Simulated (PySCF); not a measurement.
# GeSe (Germanium monoselenide): PBE0/STO-6G

Aim: the vertical ionisation energy of GeSe (Germanium monoselenide) at PBE0/STO-6G, from 2 runs. 

The results are computed with PySCF 2.14.0.

19 further runs of the same task are left out: 11 that didn't finish, 8 set aside as unsound or not needed.

**1. The structure to begin with**

GeSe: 2 atoms, total charge 0, spin state singlet. As SMILES, `[Ge-]#[Se+]`. Geometry: the measured bond length.

Bond lengths: Ge1–Se2 2.135 Å.

**2. A single-point energy at PBE0/STO-6G**

Input file calc.py:

```python
from pyscf import gto, dft

mol = gto.Mole()
mol.atom = [
    ('Ge', (0.000000, 0.000000, 0.000000)),
    ('Se', (0.000000, 0.000000, 2.134629)),
]
mol.charge = 0
mol.max_memory = 1860
mol.basis = 'sto-6g'
mol.verbose = 4
mol.build()

calc0 = dft.RKS(mol, xc='pbe0')
calc0.grids.level = 5
calc0.conv_tol = 1e-10
calc0.kernel()
if not calc0.converged:
    calc0 = calc0.newton().run(calc0.mo_coeff, calc0.mo_occ)

e_tot = calc0.e_tot
print('Final energy', e_tot)
```

Started as:

```console
OMP_NUM_THREADS=1 python calc.py
```

Log:

```text
PySCF version 2.14.0

[INPUT] num. atoms = 2
[INPUT] num. electrons = 66
[INPUT] charge = 0
[INPUT] spin (= nelec alpha-beta = 2S) = 0
[INPUT] symmetry False subgroup None
[INPUT] Mole.unit = angstrom
[INPUT] Symbol           X                Y                Z      unit          X                Y                Z       unit  Magmom
[INPUT]  1 Ge     0.000000000000   0.000000000000   0.000000000000 AA    0.000000000000   0.000000000000   0.000000000000 Bohr   0.0
[INPUT]  2 Se     0.000000000000   0.000000000000   2.134629000000 AA    0.000000000000   0.000000000000   4.033864187554 Bohr   0.0

nuclear repulsion = 269.716566898023
number of shells = 16
number of NR pGTOs = 216
number of NR cGTOs = 36
basis = sto-6g
ecp = {}

******** <class 'pyscf.dft.rks.RKS'> ********
method = RKS
initial guess = minao
damping factor = 0
level_shift factor = 0
DIIS = <class 'pyscf.scf.diis.CDIIS'>
diis_start_cycle = 1
diis_space = 8
diis_damp = 0
SCF conv_tol = 1e-10
SCF conv_tol_grad = None
SCF max_cycles = 50
direct_scf = True
direct_scf_tol = 1e-13
XC library pyscf.dft.libxc version 7.0.0
    S. Lehtola, C. Steigemann, M. J.T. Oliveira, and M. A.L. Marques.,  SoftwareX 7, 1–5 (2018)
XC functionals = pbe0
radial grids:
    Treutler-Ahlrichs [JCP 102, 346 (1995); DOI:10.1063/1.469408] (M4) radial grids

becke partition: Becke, JCP 88, 2547 (1988); DOI:10.1063/1.454033
pruning grids: <function nwchem_prune>
grids dens level: 5
symmetrized grids: False
atomic radii adjust function: <function treutler_atomic_radii_adjust>
small_rho_cutoff = 0
Set gradient conv threshold to 1e-05
Initial guess from minao.
tot grids = 89472
init E= -4449.79980411705
  HOMO = -0.619580634382361  LUMO = -0.431372784489153  gap/eV = 5.12140
cycle= 1 E= -4454.11632061623  delta_E= -4.32  |g|= 0.474  |ddm|= 2.05
  HOMO = -0.12738221185021  LUMO = 0.0527743944951082  gap/eV = 4.90231
cycle= 2 E= -4453.05001974905  delta_E= 1.07  |g|= 1.51  |ddm|= 3.37
  HOMO = -0.100904341455661  LUMO = 0.0360707504382727  gap/eV = 3.72728
cycle= 3 E= -4454.24669777463  delta_E= -1.2  |g|= 0.0488  |ddm|= 2.55
  HOMO = -0.153671495021137  LUMO = 0.0296153950174778  gap/eV = 4.98749
cycle= 4 E= -4454.24719767887  delta_E= -0.0005  |g|= 0.00722  |ddm|= 0.0921
  HOMO = -0.151923707782413  LUMO = 0.030239494511871  gap/eV = 4.95691
cycle= 5 E= -4454.24722026083  delta_E= -2.26e-05  |g|= 0.00133  |ddm|= 0.0143
  HOMO = -0.152207440854096  LUMO = 0.0301584945326442  gap/eV = 4.96243
cycle= 6 E= -4454.24722120705  delta_E= -9.46e-07  |g|= 0.000218  |ddm|= 0.00269
  HOMO = -0.152146612811979  LUMO = 0.0301755657269165  gap/eV = 4.96124
cycle= 7 E= -4454.24722123766  delta_E= -3.06e-08  |g|= 3.5e-05  |ddm|= 0.00071
  HOMO = -0.152132481714488  LUMO = 0.0301772652337064  gap/eV = 4.96090
cycle= 8 E= -4454.2472212391  delta_E= -1.45e-09  |g|= 9.77e-06  |ddm|= 0.000218
  HOMO = -0.152133358877543  LUMO = 0.0301774651423429  gap/eV = 4.96093
cycle= 9 E= -4454.24722123915  delta_E= -4.37e-11  |g|= 3.8e-07  |ddm|= 1.95e-05
  HOMO = -0.152133357366668  LUMO = 0.0301774601786459  gap/eV = 4.96093
Extra cycle  E= -4454.24722123915  delta_E=    0  |g|= 9.7e-07  |ddm|= 2.48e-06
converged SCF energy = -4454.24722123915
Final energy -4454.247221239146
```

It took 5.1 s on 1 thread of Arm Neoverse V1, shared host; peak memory 0.24 GiB.

**3. The doublet cation at the same level**

Input file input.py:

```python
from pyscf import gto, dft

molecule = gto.M(
    atom=[
    ('Ge', (0.000000, 0.000000, 0.000000)),
    ('Se', (0.000000, 0.000000, 2.134629)),
],
    charge=1,
    basis='sto-6g',
    verbose=4,
    max_memory=1860,
    spin=1,
)

mf = dft.UKS(molecule)
mf.xc = 'pbe0'
mf.conv_tol = 1e-10
mf.grids.level = 5
mf.kernel()
if not mf.converged:
    mf = mf.newton().run(mf.mo_coeff, mf.mo_occ)

etot = mf.e_tot
print(f'total energy: {etot:.8f} hartree')
```

Started as:

```console
OMP_NUM_THREADS=1 python input.py
```

Log:

```text
PySCF version 2.14.0

[INPUT] num. atoms = 2
[INPUT] num. electrons = 65
[INPUT] charge = 1
[INPUT] spin (= nelec alpha-beta = 2S) = 1
[INPUT] symmetry False subgroup None
[INPUT] Mole.unit = angstrom
[INPUT] Symbol           X                Y                Z      unit          X                Y                Z       unit  Magmom
[INPUT]  1 Ge     0.000000000000   0.000000000000   0.000000000000 AA    0.000000000000   0.000000000000   0.000000000000 Bohr   0.0
[INPUT]  2 Se     0.000000000000   0.000000000000   2.134629000000 AA    0.000000000000   0.000000000000   4.033864187554 Bohr   0.0

nuclear repulsion = 269.716566898023
number of shells = 16
number of NR pGTOs = 216
number of NR cGTOs = 36
basis = sto-6g
ecp = {}

******** <class 'pyscf.dft.uks.UKS'> ********
method = UKS
initial guess = minao
damping factor = 0
level_shift factor = 0
DIIS = <class 'pyscf.scf.diis.CDIIS'>
diis_start_cycle = 1
diis_space = 8
diis_damp = 0
SCF conv_tol = 1e-10
SCF conv_tol_grad = None
SCF max_cycles = 50
direct_scf = True
direct_scf_tol = 1e-13
number electrons alpha = 33  beta = 32
XC library pyscf.dft.libxc version 7.0.0
    S. Lehtola, C. Steigemann, M. J.T. Oliveira, and M. A.L. Marques.,  SoftwareX 7, 1–5 (2018)
XC functionals = pbe0
radial grids:
    Treutler-Ahlrichs [JCP 102, 346 (1995); DOI:10.1063/1.469408] (M4) radial grids

becke partition: Becke, JCP 88, 2547 (1988); DOI:10.1063/1.454033
pruning grids: <function nwchem_prune>
grids dens level: 5
symmetrized grids: False
atomic radii adjust function: <function treutler_atomic_radii_adjust>
small_rho_cutoff = 0
Set gradient conv threshold to 1e-05
tot grids = 89472
init E= -4449.79980411705
[... the frontier-level lines of each cycle are left out ...]


cycle= 1 E= -4453.79130784143  delta_E= -3.99  |g|= 0.378  |ddm|= 1.57
cycle= 2 E= -4452.05666228157  delta_E= 1.73  |g|= 1.24  |ddm|= 2.78
cycle= 3 E= -4453.96578380218  delta_E= -1.91  |g|= 0.0717  |ddm|= 2.24
cycle= 4 E= -4453.9686921624  delta_E= -0.00291  |g|= 0.0167  |ddm|= 0.0982
cycle= 5 E= -4453.96898391533  delta_E= -0.000292  |g|= 0.00892  |ddm|= 0.0405
cycle= 6 E= -4453.96906447004  delta_E= -8.06e-05  |g|= 0.00232  |ddm|= 0.0188
cycle= 7 E= -4453.96908234142  delta_E= -1.79e-05  |g|= 0.000822  |ddm|= 0.0135
cycle= 8 E= -4453.96909067381  delta_E= -8.33e-06  |g|= 0.000872  |ddm|= 0.0131
cycle= 9 E= -4453.96909416587  delta_E= -3.49e-06  |g|= 0.000194  |ddm|= 0.011
cycle= 10 E= -4453.96909432989  delta_E= -1.64e-07  |g|= 5.4e-05  |ddm|= 0.00284
cycle= 11 E= -4453.96909433278  delta_E= -2.89e-09  |g|= 4.01e-06  |ddm|= 0.000148
cycle= 12 E= -4453.96909433279  delta_E= -1.64e-11  |g|= 4.32e-07  |ddm|= 1.27e-05
Extra cycle  E= -4453.9690943328  delta_E= -2.73e-12  |g|= 6.63e-07  |ddm|= 2.2e-06
converged SCF energy = -4453.9690943328  <S^2> = 0.76503914  2S+1 = 2.014983
total energy: -4453.96909433 hartree
```

Wall time 8.1 s (1 thread of Arm Neoverse V1, shared host); peak memory 0.24 GiB.

**4. Outcome**

At PBE0/STO-6G:

| quantity | value |
| --- | --- |
| singlet GeSe: total energy | -4454.24722 Eh |
| singlet GeSe: dipole moment | 1.58 D |
| singlet GeSe: HOMO energy | -4.14 eV |
| singlet GeSe: LUMO energy | 0.82 eV |
| singlet GeSe: HOMO–LUMO gap | 4.96 eV |
| doublet cation: total energy | -4453.96909 Eh |
| doublet cation: HOMO energy (highest over α and β) | -12.96 eV |
| doublet cation: LUMO energy (lowest over α and β) | -10.61 eV |
| doublet cation: ⟨S²⟩ | 0.765 |
| vertical ionisation energy (to the doublet cation) | 7.568 eV |

**Reading.** Removing an electron at fixed nuclei costs 7.57 eV (175 kcal/mol). −ε(HOMO) before ionisation, 4.14 eV, is 3.43 eV below this ionisation energy. In a minimal basis such a difference can be off by several eV, whatever the method.
